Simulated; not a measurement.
# ZnAu: one atom moved over a plane

This session takes ZnAu and sets out to map the energy of atom 1 (Zn) over a plane.

Computed with an electronic-structure code (DFT PBEsol, scalar-relativistic, plane waves, PAW, unless a step's input says otherwise).

**1. Starting point**

It takes space group Pm-3m (No. 221, cubic). Conventional cell: a = 3.147 Å, b = 3.147 Å, c = 3.147 Å, α = 90.00°, β = 90.00°, γ = 90.00°. Zn (site symmetry m-3m) is surrounded by 8 Au at 2.73 Å. Au (site symmetry m-3m) is surrounded by 8 Zn at 2.73 Å.

Coordinates:

```
Zn Au
1.0
     3.14700    0.00000    0.00000
     0.00000    3.14700    0.00000
     0.00000    0.00000    3.14700
Zn Au
1 1
Cartesian
  1.5735 1.5735 1.5735
  0.0000 0.0000 0.0000
```

The cell is taken as given, not relaxed at this level.

**2. The reference cell**

The reference gives a free energy of -16288.4532 eV, pressure -2.45 GPa, largest force 0.000 eV/Å and gap on the mesh none (metal). It was computed beforehand with the settings of the runs below.

**3. The scan: one atom moved over a plane**

Atom 1 (Zn) is moved by p along (1.000, 0.000, 0.000) and q along (0.000, 1.000, 0.000) (Å), all else fixed; its images in the other cells move with it. Points alike by symmetry are run once.

**4. At p = -0.450, q = -0.450**

File input.yaml:

```yaml
crystal:
  lattice:
    - [3.147, 0.0, 0.0]
    - [0.0, 3.147, 0.0]
    - [0.0, 0.0, 3.147]
  atoms:
    - { symbol: Zn, position: [0.357006673, 0.357006673, 0.5] }
    - { symbol: Au, position: [0.0, 0.0, 0.0] }
basis:
  ecutwfc: 420
kpoints:
  mp_grid: { grid: [16, 16, 16] }
hamiltonian:
  xc: pbesol
scf:
  occupations: { method: gaussian, width: 0.15 }
output:
  forces: true
  stress: true
  eigenvalues: true
```

Started as:

```
> dft run input.yaml --threads 1 --pin off --max-ram 2560MiB --backend cpu --events-out ev --progress --plain --runs-dir out
```

The program printed:

```text
Warning: RAYON_NUM_THREADS=1 ignored (pool sized by the plan → 1); use --threads N
Engine: dft, aarch64-unknown-linux-gnu
Pseudopotentials: kind: paw
Pseudopotential: Zn, paw, valence charge 12, recommended cutoff 420 eV (normal), Zn.paw
Pseudopotential: Au, paw, valence charge 19, recommended cutoff 420 eV (normal), Au.paw
Functional definition: PBEsol
  exchange = pbesol_x
  correlation = pbesol_c
Crystal: 2 atoms, lattice volume = 31.167 Å³
Basis set: ecut = 420 eV, 619 PW (Γ), exchange–correlation on 48×48×48 points (8 copies of the dense FFT grid, shifted against one another)
Bands: 20, of which v1, the nominal top of the filled ones, is band 16 counted from 1 (15 counted from 0)
Symmetry: 4 space group operations
Space group: Amm2 (ITA 38), of the structure as read, at distance tolerance 3.1e-5 Å
k-points: 657 of 4096 (time reversal used)
Non-local potential: Zn, projectors of the file, l = 0: 2, l = 1: 2, l = 2: 3, l = 3: 1
Non-local potential: Au, projectors of the file, l = 0: 3, l = 1: 2, l = 2: 2, l = 3: 1
PAW form: soft (Blöchl's): semilocal exchange-correlation on the pseudo side does not see the compensation charge
PAW frozen core: Zn, regenerated for the run's functional, and the local potential with it (the file was generated under x = pbe(κ = 0.804, μ = 0.2195149727645171), c = pbe(β = 0.06672455060314922))
PAW frozen core: Au, regenerated for the run's functional, and the local potential with it (the file was generated under x = pbe(κ = 0.804, μ = 0.2195149727645171), c = pbe(β = 0.06672455060314922))
PAW one-centre angular grid: Zn, 590 points (default); XC on 64 Gauss nodes
PAW one-centre angular grid: Au, 590 points (default); XC on 64 Gauss nodes
Initial density: superposition of atomic densities (neutral atoms: chi_scale 0, normalization atom), corrected by the library's trained network
Initial wavefunctions: pseudopotential atomic-orbital guess
Functional: x = pbesol(κ = 0.804, μ = 0.12345679012345678), c = pbesol(β = 0.046)
SCF iter   1: F=—  HF=-16287.344398 eV  |F-HF|=—  |Δ(HF+E_count)|=         —  Δρ=5.85e-3  dr2=7.42e-3  ethr=1.77e-3  ⟨swp⟩=5.0  Hψ=55568  notcnv=0
preconditioner: auto → none  [metal: Δε(μ)=0.020 eV  Ē_g=12.848 eV  σ=0.150 eV  W_gap=0.08  n_scr=6 (ndim 8)  ℏωp=31.9 eV  f_vac=0.000  D(μ)=0.52/eV (n_scr^D=0)  sad-step TF]
SCF iter   2: F=—  HF=-16287.343646 eV  |F-HF|=—  |Δ(HF+E_count)|=   7.52e-4  Δρ=2.03e-3  dr2=1.01e-3  ethr=2.39e-5  ⟨swp⟩=2.0  Hψ=25355  notcnv=0
SCF iter   3: F=—  HF=-16287.343428 eV  |F-HF|=—  |Δ(HF+E_count)|=   2.18e-4  Δρ=1.57e-3  dr2=6.23e-4  ethr=3.26e-6  ⟨swp⟩=2.0  Hψ=20482  notcnv=0
SCF iter   4: F=—  HF=-16287.343266 eV  |F-HF|=—  |Δ(HF+E_count)|=   1.63e-4  Δρ=4.98e-4  dr2=3.20e-5  ethr=2.01e-6  ⟨swp⟩=2.0  Hψ=20098  notcnv=0
SCF iter   5: F=—  HF=-16287.343258 eV  |F-HF|=—  |Δ(HF+E_count)|=   7.42e-6  Δρ=1.18e-4  dr2=1.10e-6  ethr=1.03e-7  ⟨swp⟩=2.0  Hψ=19915  notcnv=0
SCF iter   6: F=-16287.343259 eV  HF=-16287.343259 eV  |F-HF|=1.46e-8  |Δ(HF+E_count)|=   1.32e-6  Δρ=2.14e-5  dr2=7.48e-8  ethr=3.23e-10  ⟨swp⟩=4.1  Hψ=61089  notcnv=0
SCF 1 converged in 6 iterations: F = -16287.343259 eV  dr2 = 7.48e-8
SCF converged after 6 iterations
Free energy (F): -16287.343259 eV
Harris-Foulkes:  -16287.343259 eV  (|F-HF|=1.46e-8)
Internal energy: -16287.337369 eV  (E = F + TS)
E sigma→0 (E₀):  -16287.340314 eV
Entropy (-TS):   -0.005890 eV (-2.945 meV/atom)
Fermi energy:    16.878653 eV
--- Per-component energies (eV) ---
  E_band       = -177.876308
  E_kinetic    = 740.814086
  E_local      = -3432.031839  (includes V_loc(G=0)·N_el)
  E_nonlocal   = 690.814064
  E_hartree    = 1455.231909
  E_xc         = -365.047853
  E_vxc        = -330.734270  (∫ρ·V_xc dr)
  E_paw        = -11355.015820  (= ΣΔE_a)
  E_vpaw       = -757.193694  (= ΣTr[D̂ρ^β])
  E_aug_tail   = 0.001037  (compensation charges beyond the density's cutoff)
  E_ewald      = -4023.209786
  E_core_change = 1.106834  (= ΣΔE_core)
  E_smearing   = -0.005890  (= −TS)
  E_closure    = 0.000000  (closes the sum)
  Σ components = -16287.343259   (vs F -16287.343259, Δ=0.00e0)
--- Forces (eV/Å), atoms counted from 1 ---
  atom   1  Zn     3.41386544     3.41386544     0.00000000
  atom   2  Au    -3.41415140    -3.41415140     0.00000000
  max |Σ_I F_I| component: 2.86e-4 eV/Å
--- Stress (GPa, compression-positive) ---
       15.822403      19.235161       0.000000
       19.235161      15.822403       0.000000
        0.000000       0.000000      35.823440
  P = ⅓ Tr σ = 22.4894 GPa (224.894 kbar)
--- Band table (eV; the first three rows and the last of 657) ---
  k-point 0: bands = ["-89.5117", "-40.9710", "-40.9432", "-40.8168", "6.1291", "8.2450", "8.7071", "8.7348", "9.3532", "9.5218", "10.9204", "11.4126", "12.7368", "12.9471", "13.1897", "21.9908", "22.8748", "23.0569", "24.9852", "27.7859"]
  k-point 1: bands = ["-89.5117", "-40.9726", "-40.9431", "-40.8167", "6.2016", "8.2747", "8.7111", "8.7286", "9.3518", "9.5003", "10.9405", "11.4191", "12.7284", "12.9406", "13.1506", "21.3443", "23.0752", "23.1404", "25.2525", "27.7172"]
  k-point 2: bands = ["-89.5116", "-40.9773", "-40.9428", "-40.8164", "6.4164", "8.3600", "8.7122", "8.7241", "9.3466", "9.4381", "10.9992", "11.4344", "12.7039", "12.8951", "13.0734", "20.1009", "23.3820", "23.4473", "25.6460", "27.5302"]
  k-point 656: bands = ["-89.5087", "-41.0064", "-40.9770", "-40.8507", "8.8580", "9.0721", "9.0899", "9.4231", "9.5933", "10.1035", "10.3555", "10.4121", "13.4674", "13.5791", "18.3760", "19.2588", "19.5713", "20.5749", "20.6568", "22.8184"]
```

It took 33 s on 1 thread of Arm Neoverse V2, shared host; peak memory 0.66 GiB.

**5. At p = -0.450, q = 0.000**

input.yaml, as its differences from that of step 4:

```diff
@@ -6,3 +6,3 @@
   atoms:
-    - { symbol: Zn, position: [0.357006673, 0.357006673, 0.5] }
+    - { symbol: Zn, position: [0.357006673, 0.5, 0.5] }
     - { symbol: Au, position: [0.0, 0.0, 0.0] }
```

Started as:

```
> dft run input.yaml --threads 1 --pin off --max-ram 2560MiB --backend cpu --events-out ev --progress --plain --runs-dir out
```

The program printed:

```text
Warning: RAYON_NUM_THREADS=1 ignored (pool sized by the plan → 1); use --threads N
[... 7 set-up lines as earlier in the session ...]
Crystal: 2 atoms, lattice volume = 31.167 Å³
Basis set: ecut = 420 eV, 619 PW (Γ), exchange–correlation on 48×48×48 points (8 copies of the dense FFT grid, shifted against one another)
Bands: 20, of which v1, the nominal top of the filled ones, is band 16 counted from 1 (15 counted from 0)
Symmetry: 8 space group operations
Space group: P4mm (ITA 99), of the structure as read, at distance tolerance 3.1e-5 Å
k-points: 405 of 4096 (time reversal used)
[... 10 set-up lines as earlier in the session ...]
SCF iter   1: F=—  HF=-16288.114556 eV  |F-HF|=—  |Δ(HF+E_count)|=         —  Δρ=5.91e-3  dr2=6.68e-3  ethr=1.77e-3  ⟨swp⟩=5.0  Hψ=33878  notcnv=0
preconditioner: auto → none  [metal: Δε(μ)=0.012 eV  Ē_g=12.723 eV  σ=0.150 eV  W_gap=0.04  n_scr=6 (ndim 8)  ℏωp=31.9 eV  f_vac=0.000  D(μ)=0.49/eV (n_scr^D=0)  sad-step TF]
SCF iter   2: F=—  HF=-16288.113891 eV  |F-HF|=—  |Δ(HF+E_count)|=   6.64e-4  Δρ=1.88e-3  dr2=7.45e-4  ethr=2.15e-5  ⟨swp⟩=2.1  Hψ=15571  notcnv=0
SCF iter   3: F=—  HF=-16288.113674 eV  |F-HF|=—  |Δ(HF+E_count)|=   2.17e-4  Δρ=1.49e-3  dr2=5.10e-4  ethr=2.40e-6  ⟨swp⟩=2.0  Hψ=12644  notcnv=0
SCF iter   4: F=—  HF=-16288.113548 eV  |F-HF|=—  |Δ(HF+E_count)|=   1.26e-4  Δρ=4.88e-4  dr2=3.33e-5  ethr=1.64e-6  ⟨swp⟩=2.0  Hψ=12241  notcnv=0
SCF iter   5: F=—  HF=-16288.113540 eV  |F-HF|=—  |Δ(HF+E_count)|=   8.11e-6  Δρ=1.27e-4  dr2=1.32e-6  ethr=1.08e-7  ⟨swp⟩=2.0  Hψ=11988  notcnv=0
SCF iter   6: F=-16288.113542 eV  HF=-16288.113542 eV  |F-HF|=1.92e-9  |Δ(HF+E_count)|=   1.59e-6  Δρ=1.79e-5  dr2=3.89e-8  ethr=3.23e-10  ⟨swp⟩=4.3  Hψ=37483  notcnv=0
SCF 1 converged in 6 iterations: F = -16288.113542 eV  dr2 = 3.89e-8
SCF converged after 6 iterations
Free energy (F): -16288.113542 eV
Harris-Foulkes:  -16288.113542 eV  (|F-HF|=1.92e-9)
Internal energy: -16288.107972 eV  (E = F + TS)
E sigma→0 (E₀):  -16288.110757 eV
Entropy (-TS):   -0.005569 eV (-2.785 meV/atom)
Fermi energy:    16.880630 eV
--- Per-component energies (eV) ---
  E_band       = -174.592064
  E_kinetic    = 738.148134
  E_local      = -3335.554815  (includes V_loc(G=0)·N_el)
  E_nonlocal   = 690.295174
  E_hartree    = 1409.673356
  E_xc         = -364.059607
  E_vxc        = -329.482423  (∫ρ·V_xc dr)
  E_paw        = -11355.012258  (= ΣΔE_a)
  E_vpaw       = -757.348233  (= ΣTr[D̂ρ^β])
  E_aug_tail   = 0.000957  (compensation charges beyond the density's cutoff)
  E_ewald      = -4072.705747
  E_core_change = 1.106834  (= ΣΔE_core)
  E_smearing   = -0.005569  (= −TS)
  E_closure    = -0.000000  (closes the sum)
  Σ components = -16288.113542   (vs F -16288.113542, Δ=0.00e0)
--- Forces (eV/Å), atoms counted from 1 ---
  atom   1  Zn     1.50126331     0.00000000     0.00000000
  atom   2  Au    -1.50129342    -0.00000000     0.00000000
  max |Σ_I F_I| component: 3.01e-5 eV/Å
--- Stress (GPa, compression-positive) ---
        1.195923      -0.000000       0.000000
       -0.000000      10.535863       0.000000
        0.000000       0.000000      10.535863
  P = ⅓ Tr σ = 7.4226 GPa (74.226 kbar)
--- Band table (eV; the first three rows and the last of 405) ---
  k-point 0: bands = ["-89.4203", "-40.8212", "-40.8212", "-40.7586", "6.1613", "8.4888", "8.8799", "9.2028", "9.4938", "9.4938", "11.0528", "11.5539", "12.9373", "12.9373", "13.1554", "21.8750", "21.8750", "22.8927", "25.2267", "28.3404"]
  k-point 1: bands = ["-89.4202", "-40.8228", "-40.8210", "-40.7585", "6.2321", "8.5114", "8.8838", "9.2006", "9.4902", "9.4929", "11.0603", "11.5600", "12.9112", "12.9312", "13.1127", "21.2794", "22.0130", "23.0175", "25.5074", "28.4074"]
  k-point 2: bands = ["-89.4201", "-40.8273", "-40.8207", "-40.7582", "6.4419", "8.5743", "8.8979", "9.1951", "9.4775", "9.4893", "11.0810", "11.5800", "12.8387", "12.8682", "13.0429", "20.0587", "22.4119", "23.3109", "25.9018", "28.3346"]
  k-point 404: bands = ["-89.4174", "-40.8556", "-40.8556", "-40.7918", "9.0725", "9.1715", "9.1715", "9.7423", "9.7757", "10.0905", "10.4278", "10.4278", "13.6372", "13.6959", "18.4177", "19.6674", "19.6674", "20.4629", "20.7322", "23.0689"]
```

Wall time 20 s (1 thread of Arm Neoverse V2, shared host); peak memory 0.52 GiB.

[end of part 1 of 2]
